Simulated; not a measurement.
# AlCu3: a response run at many settings, part 3 of 4

The task, for AlCu3: relax the cell, tighten the relaxation for response calculations and vary one setting at a time.

DFT LDA, scalar-relativistic, plane waves, PAW. The steps go on from the part before.

### Step 4. A stricter relaxation, with the smearing for a metal

Response functions are second derivatives at a minimum, so forces and stress are first brought close to zero on the mesh and occupations that the response runs use.

input.yaml

```yaml
crystal:
  lattice:
    - [3.5891957557, 0.0, 0.0]
    - [0.0, 3.5891957557, 0.0]
    - [0.0, 0.0, 3.5891957557]
  atoms:
    - { symbol: Al, position: [0.0, 0.0, 0.0] }
    - { symbol: Cu, position: [0.5, 0.5, 0.0] }
    - { symbol: Cu, position: [0.5, 0.0, 0.5] }
    - { symbol: Cu, position: [0.0, 0.5, 0.5] }
basis:
  ecutwfc: 420
kpoints:
  mp_grid: { grid: [12, 12, 12] }
hamiltonian:
  xc: lda
scf:
  occupations: { method: fermi_dirac, width: 0.15 }
output:
  forces: true
  stress: true
  eigenvalues: true
relax:
  adjacent_minimum: "off"
  f_tol: 0.001
  max_steps: 60
  cell: { stress_tol: 0.01 }
```

Started as:

```console
$ dft run input.yaml --threads 1 --pin off --max-ram 3072MiB --backend cpu --events-out ev --progress --plain --runs-dir out
```

Output, cut to the lines that bear on the results:

```text
Warning: RAYON_NUM_THREADS=1 ignored (pool sized by the plan → 1); use --threads N
[...]
Pseudopotentials: kind: paw
Pseudopotential: Al, paw, valence charge 3, recommended cutoff 420 eV (normal), Al.paw
Pseudopotential: Cu, paw, valence charge 19, recommended cutoff 420 eV (normal), Cu.paw
Functional definition: SPW92
[...]
Crystal: 4 atoms, lattice volume = 46.237 Å³
Basis set: ecut = 420 eV, 895 PW (Γ)
[...]
  cell:  # Å, volume = 46.2520 Å³
    - [3.5895784869457117, 4.012354050806741e-36, 2.0061770254033706e-36]
    - [0.0, 3.5895784869457117, 2.5077212817542132e-37]
    - [0.0, 2.5077212817542132e-37, 3.5895784869457117]
  atoms:
    - { symbol: Al, position: [7.914803958817715e-39, -6.1407959723891884e-40, 2.183394149301359e-39] }
    - { symbol: Cu, position: [0.5, 0.5, -2.1833941284585894e-39] }
    - { symbol: Cu, position: [0.5, -2.7974737320520872e-39, 0.5] }
    - { symbol: Cu, position: [7.914803767673955e-39, 0.5, 0.5] }
```

Run time: 16 s. Hardware: 1 thread of Intel Xeon 6975P-C (Granite Rapids), shared host; peak memory 0.44 GiB.

Relaxation path:

| step | energy from step 1 (eV/cell) | largest force component (eV/Å) | pressure (GPa) | volume (Å³) |
| --- | --- | --- | --- | --- |
| 1 | 0.0000 | 0.0000 | 0.05 | 46.24 |
| 2 | 0.0000 | 0.0000 | 0.02 | 46.25 |
| 3 | 0.0000 | 0.0000 | 0.00 | 46.25 |
| 4 | 0.0000 | 0.0000 | 0.00 | 46.25 |

Step 1 is the start. Step 4 repeats the geometry before it on a plane-wave basis chosen anew for that cell, so its energy need not be comparable with the rows above.

|  | before | after | change |
| --- | --- | --- | --- |
| a (Å) | 3.589 | 3.590 | 0.0 % |
| b (Å) | 3.589 | 3.590 | 0.0 % |
| c (Å) | 3.589 | 3.590 | 0.0 % |
| volume (Å³/atom) | 11.56 | 11.56 | 0.0 % |
| shortest distance (Å) | 2.538 | 2.538 | 0.0 % |
| space group (0.01 Å) | Pm-3m | Pm-3m | same |

Forces and stress were held to the start's 48 operations: a distortion of lower symmetry was not tested.

### Step 5. The reference run: phonons at Γ

input.yaml

```yaml
crystal:
  lattice:
    - [3.5895784869, 0.0, 0.0]
    - [0.0, 3.5895784869, 0.0]
    - [0.0, 0.0, 3.5895784869]
  atoms:
    - { symbol: Al, position: [0.0, 0.0, 0.0] }
    - { symbol: Cu, position: [0.5, 0.5, 0.0] }
    - { symbol: Cu, position: [0.5, 0.0, 0.5] }
    - { symbol: Cu, position: [0.0, 0.5, 0.5] }
basis:
  ecutwfc: 420
kpoints:
  mp_grid: { grid: [12, 12, 12] }
hamiltonian:
  xc: lda
scf:
  occupations: { method: fermi_dirac, width: 0.15 }
output:
  eigenvalues: true
phonons:
  method: dfpt
```

Started as:

```console
$ dft run input.yaml --threads 1 --pin off --max-ram 3072MiB --backend cpu --events-out ev --progress --plain --runs-dir out
```

Output, cut to the lines that bear on the results:

```text
Warning: RAYON_NUM_THREADS=1 ignored (pool sized by the plan → 1); use --threads N
zone centre: on kpoints.mp_grid the ground state, and the responses unless they are solved on pairs of k-points, stand on 343 of the mesh's 1728 k-points, reduced under 8 symmetry operations, with k and −k counted as one. Each operation leaves every solved displacement unchanged or reverses it
[...]
[... 1 set-up line as earlier in the session ...]
[...]
  k mesh reduced under 8 symmetry operations, with k and −k counted as one. Each operation leaves every solved displacement unchanged or reverses it
  ASR residual: 1.833e-4 → 0.000e0 eV/Å²; symmetrization residual: 1.900e-6 eV/Å²
  ASR residual per site (eV/Å²): 2.13e-5 1.83e-4 1.83e-4 1.83e-4
  Γ frequencies (cm⁻¹): 0.00 0.00 0.00 168.42 168.42 168.42 203.49 203.49 203.49 311.41 311.41 311.41
  non-analytic LO–TO correction: not included (Born effective charges unavailable; polar crystals: no LO–TO splitting at Γ)
```

It took 1.7 min on 1 thread of Intel Xeon 6975P-C (Granite Rapids), shared host; peak memory 2 GiB.

Optical levels at the zone centre, without the three acoustic modes (i: imaginary):

| cm⁻¹ | meV | modes |
| --- | --- | --- |
| 168 | 20.9 | 3 |
| 203 | 25.2 | 3 |
| 311 | 38.6 | 3 |

### Step 6. The same with cutoff 300 eV

Edit input.yaml of step 5 so:

```diff
@@ -11,3 +11,3 @@
 basis:
-  ecutwfc: 420
+  ecutwfc: 300
 kpoints:
```

Started as:

```console
$ dft run input.yaml --threads 1 --pin off --max-ram 3072MiB --backend cpu --events-out ev --progress --plain --runs-dir out
```

Output, cut to the lines that bear on the results:

```text
[...]
SCF converged after 10 iterations
Free energy (F): -20179.910482 eV
[...]
E sigma→0 (E₀):  -20179.868945 eV
Entropy (-TS):   -0.083074 eV (-20.768 meV/atom)
Fermi energy:    15.850477 eV
[...]
--- Band table (eV; the first three rows and the last of 343) ---
[...]
--- Phonons (Γ-DFPT): 3 representative perturbations + reference, on 343 of 1728 k-points (Σ response iterations 12) ---
  k mesh reduced under 8 symmetry operations, with k and −k counted as one. Each operation leaves every solved displacement unchanged or reverses it
  ASR residual: 1.929e-4 → 0.000e0 eV/Å²; symmetrization residual: 2.337e-6 eV/Å²
  ASR residual per site (eV/Å²): 6.38e-6 1.93e-4 1.93e-4 1.93e-4
  Γ frequencies (cm⁻¹): 0.00 0.00 0.00 170.23 170.23 170.23 201.46 201.46 201.46 314.46 314.46 314.46
  non-analytic LO–TO correction: not included (Born effective charges unavailable; polar crystals: no LO–TO splitting at Γ)
```

It took 84 s on 1 thread of Intel Xeon 6975P-C (Granite Rapids), shared host; peak memory 1.4 GiB.

### Step 7. Changed: k mesh 6×6×6

Edit input.yaml of step 6 so:

```diff
@@ -11,5 +11,5 @@
 basis:
-  ecutwfc: 300
+  ecutwfc: 420
 kpoints:
-  mp_grid: { grid: [12, 12, 12] }
+  mp_grid: { grid: [6, 6, 6] }
 hamiltonian:
```

Started as:

```console
$ dft run input.yaml --threads 1 --pin off --max-ram 3072MiB --backend cpu --events-out ev --progress --plain --runs-dir out
```

Output, cut to the lines that bear on the results:

```text
[...]
SCF converged after 10 iterations
Free energy (F): -20180.894215 eV
[...]
E sigma→0 (E₀):  -20180.861885 eV
Entropy (-TS):   -0.064661 eV (-16.165 meV/atom)
Fermi energy:    15.934521 eV
[...]
--- Band table (eV; the first three rows and the last of 64) ---
[...]
--- Phonons (Γ-DFPT): 3 representative perturbations + reference, on 64 of 216 k-points (Σ response iterations 11) ---
  k mesh reduced under 8 symmetry operations, with k and −k counted as one. Each operation leaves every solved displacement unchanged or reverses it
  ASR residual: 3.166e-4 → 0.000e0 eV/Å²; symmetrization residual: 2.495e-6 eV/Å²
  ASR residual per site (eV/Å²): 2.69e-5 3.17e-4 3.17e-4 3.17e-4
  Γ frequencies (cm⁻¹): 0.00 0.00 0.00 169.29 169.29 169.29 203.56 203.56 203.56 311.62 311.62 311.62
  non-analytic LO–TO correction: not included (Born effective charges unavailable; polar crystals: no LO–TO splitting at Γ)
```

It took 25 s on 1 thread of Intel Xeon 6975P-C (Granite Rapids), shared host; peak memory 0.67 GiB.

### Step 8. Trial: finite displacements of 0.003 Å in the cell itself

Edit input.yaml of step 7 so:

```diff
@@ -13,3 +13,3 @@
 kpoints:
-  mp_grid: { grid: [6, 6, 6] }
+  mp_grid: { grid: [12, 12, 12] }
 hamiltonian:
@@ -21,2 +21,5 @@
 phonons:
-  method: dfpt
+  method: fd
+  amplitude: 0.003
+  supercell: [1, 1, 1]
+  dielectric: false
```

Started as:

```console
$ dft run input.yaml --threads 1 --pin off --max-ram 3072MiB --backend cpu --events-out ev --progress --plain --runs-dir out
```

Output, cut to the lines that bear on the results:

```text
[...]
SCF converged after 10 iterations
Free energy (F): -20180.877518 eV
[...]
E sigma→0 (E₀):  -20180.835565 eV
Entropy (-TS):   -0.083906 eV (-20.976 meV/atom)
Fermi energy:    15.901299 eV
[...]
--- Forces (eV/Å), atoms counted from 1 ---
  atom   1  Al    -0.00000000     0.00000000    -0.00000000
  atom   2  Cu     0.00000000     0.00000000     0.00000000
[...]
  largest component of a force at the reference: 9.1e-29 eV/Å
  ASR residual per site (eV/Å²): 2.13e-4 1.10e-3 1.10e-3 1.10e-3
  Γ frequencies (cm⁻¹): 0.00 0.00 0.00 168.42 168.42 168.42 203.48 203.48 203.48 311.40 311.40 311.40
  density of states and harmonic sums: on the 17×17×17 q-mesh, interpolated from the force constants of a 1×1×1 supercell (no non-analytic term)
  largest difference from the sums on the solved wave vectors: F 4.72e-1 eV, S 7.30e-4 and C_V 2.58e-4 eV/K
[...]
```

It took 44 s on 1 thread of Intel Xeon 6975P-C (Granite Rapids), shared host; peak memory 0.89 GiB.

### Step 9. Trial: cutoff 500 eV

Edit input.yaml of step 8 so:

```diff
@@ -11,3 +11,3 @@
 basis:
-  ecutwfc: 420
+  ecutwfc: 500
 kpoints:
@@ -21,5 +21,2 @@
 phonons:
-  method: fd
-  amplitude: 0.003
-  supercell: [1, 1, 1]
-  dielectric: false
+  method: dfpt
```

Started as:

```console
$ dft run input.yaml --threads 1 --pin off --max-ram 3072MiB --backend cpu --events-out ev --progress --plain --runs-dir out
```

Output, cut to the lines that bear on the results:

```text
[...]
SCF converged after 10 iterations
Free energy (F): -20180.881989 eV
[...]
E sigma→0 (E₀):  -20180.840038 eV
Entropy (-TS):   -0.083902 eV (-20.976 meV/atom)
Fermi energy:    15.900322 eV
[...]
--- Band table (eV; the first three rows and the last of 343) ---
[...]
--- Phonons (Γ-DFPT): 3 representative perturbations + reference, on 343 of 1728 k-points (Σ response iterations 11) ---
  k mesh reduced under 8 symmetry operations, with k and −k counted as one. Each operation leaves every solved displacement unchanged or reverses it
  ASR residual: 1.649e-4 → 0.000e0 eV/Å²; symmetrization residual: 1.737e-6 eV/Å²
  ASR residual per site (eV/Å²): 1.11e-5 1.65e-4 1.65e-4 1.65e-4
  Γ frequencies (cm⁻¹): 0.00 0.00 0.00 168.34 168.34 168.34 203.37 203.37 203.37 311.31 311.31 311.31
  non-analytic LO–TO correction: not included (Born effective charges unavailable; polar crystals: no LO–TO splitting at Γ)
```

Run time: 2.6 min. Hardware: 1 thread of Intel Xeon 6975P-C (Granite Rapids), shared host; peak memory 2.1 GiB.

### Step 10. Changed: cutoff 150 eV

Edit input.yaml of step 9 so:

```diff
@@ -11,3 +11,3 @@
 basis:
-  ecutwfc: 500
+  ecutwfc: 150
 kpoints:
@@ -18,2 +18,3 @@
   occupations: { method: fermi_dirac, width: 0.15 }
+  max_iter: 70
 output:
```

Started as:

```console
$ dft run input.yaml --threads 1 --pin off --max-ram 3072MiB --backend cpu --events-out ev --progress --plain --runs-dir out
```

Output, cut to the lines that bear on the results:

```text
[...]
SCF converged after 10 iterations
Free energy (F): -19912.692189 eV
[...]
E sigma→0 (E₀):  -19912.657892 eV
Entropy (-TS):   -0.068593 eV (-17.148 meV/atom)
Fermi energy:    15.403944 eV
[...]
--- Band table (eV; the first three rows and the last of 343) ---
[...]
--- Phonons (Γ-DFPT): 3 representative perturbations + reference, on 343 of 1728 k-points (Σ response iterations 17) ---
  k mesh reduced under 8 symmetry operations, with k and −k counted as one. Each operation leaves every solved displacement unchanged or reverses it
  ASR residual: 1.065e-4 → 0.000e0 eV/Å²; symmetrization residual: 1.174e-5 eV/Å²
  ASR residual per site (eV/Å²): 4.74e-5 1.06e-4 1.06e-4 1.06e-4
  Γ frequencies (cm⁻¹): 0.00 0.00 0.00 205.06 205.06 205.06 335.38 335.38 335.38 455.97 455.97 455.97
  non-analytic LO–TO correction: not included (Born effective charges unavailable; polar crystals: no LO–TO splitting at Γ)
```

Wall time 35 s (1 thread of Intel Xeon 6975P-C (Granite Rapids), shared host); peak memory 0.66 GiB.

### Step 11. Changed: no empty bands

Edit input.yaml of step 10 so:

```diff
@@ -11,3 +11,3 @@
 basis:
-  ecutwfc: 150
+  ecutwfc: 420
 kpoints:
@@ -18,3 +18,4 @@
   occupations: { method: fermi_dirac, width: 0.15 }
-  max_iter: 70
+  max_iter: 100
+  n_extra_bands: 0
 output:
```

Started as:

```console
$ dft run input.yaml --threads 1 --pin off --max-ram 3072MiB --backend cpu --events-out ev --progress --plain --runs-dir out
```

Output:

```text
Error: inconsistent input (scf.n_extra_bands, scf.occupations.method): n_bands = 30 leaves no empty band above the 30 bands per channel that the deck's 60 electrons occupy, and the occupations search for the Fermi level (a smearing at a finite width, or tetrahedra): a level found among occupied bands alone can fill a metal as an insulator; raise scf.n_extra_bands until at least 31 bands are solved (omitted, it auto-derives to 36) (see scf.n_extra_bands in the input reference)
```

It took 0.1 s on 1 thread of Intel Xeon 6975P-C (Granite Rapids), shared host; peak memory 0.094 GiB.

The program refused the input.

[end of part 3 of 4]
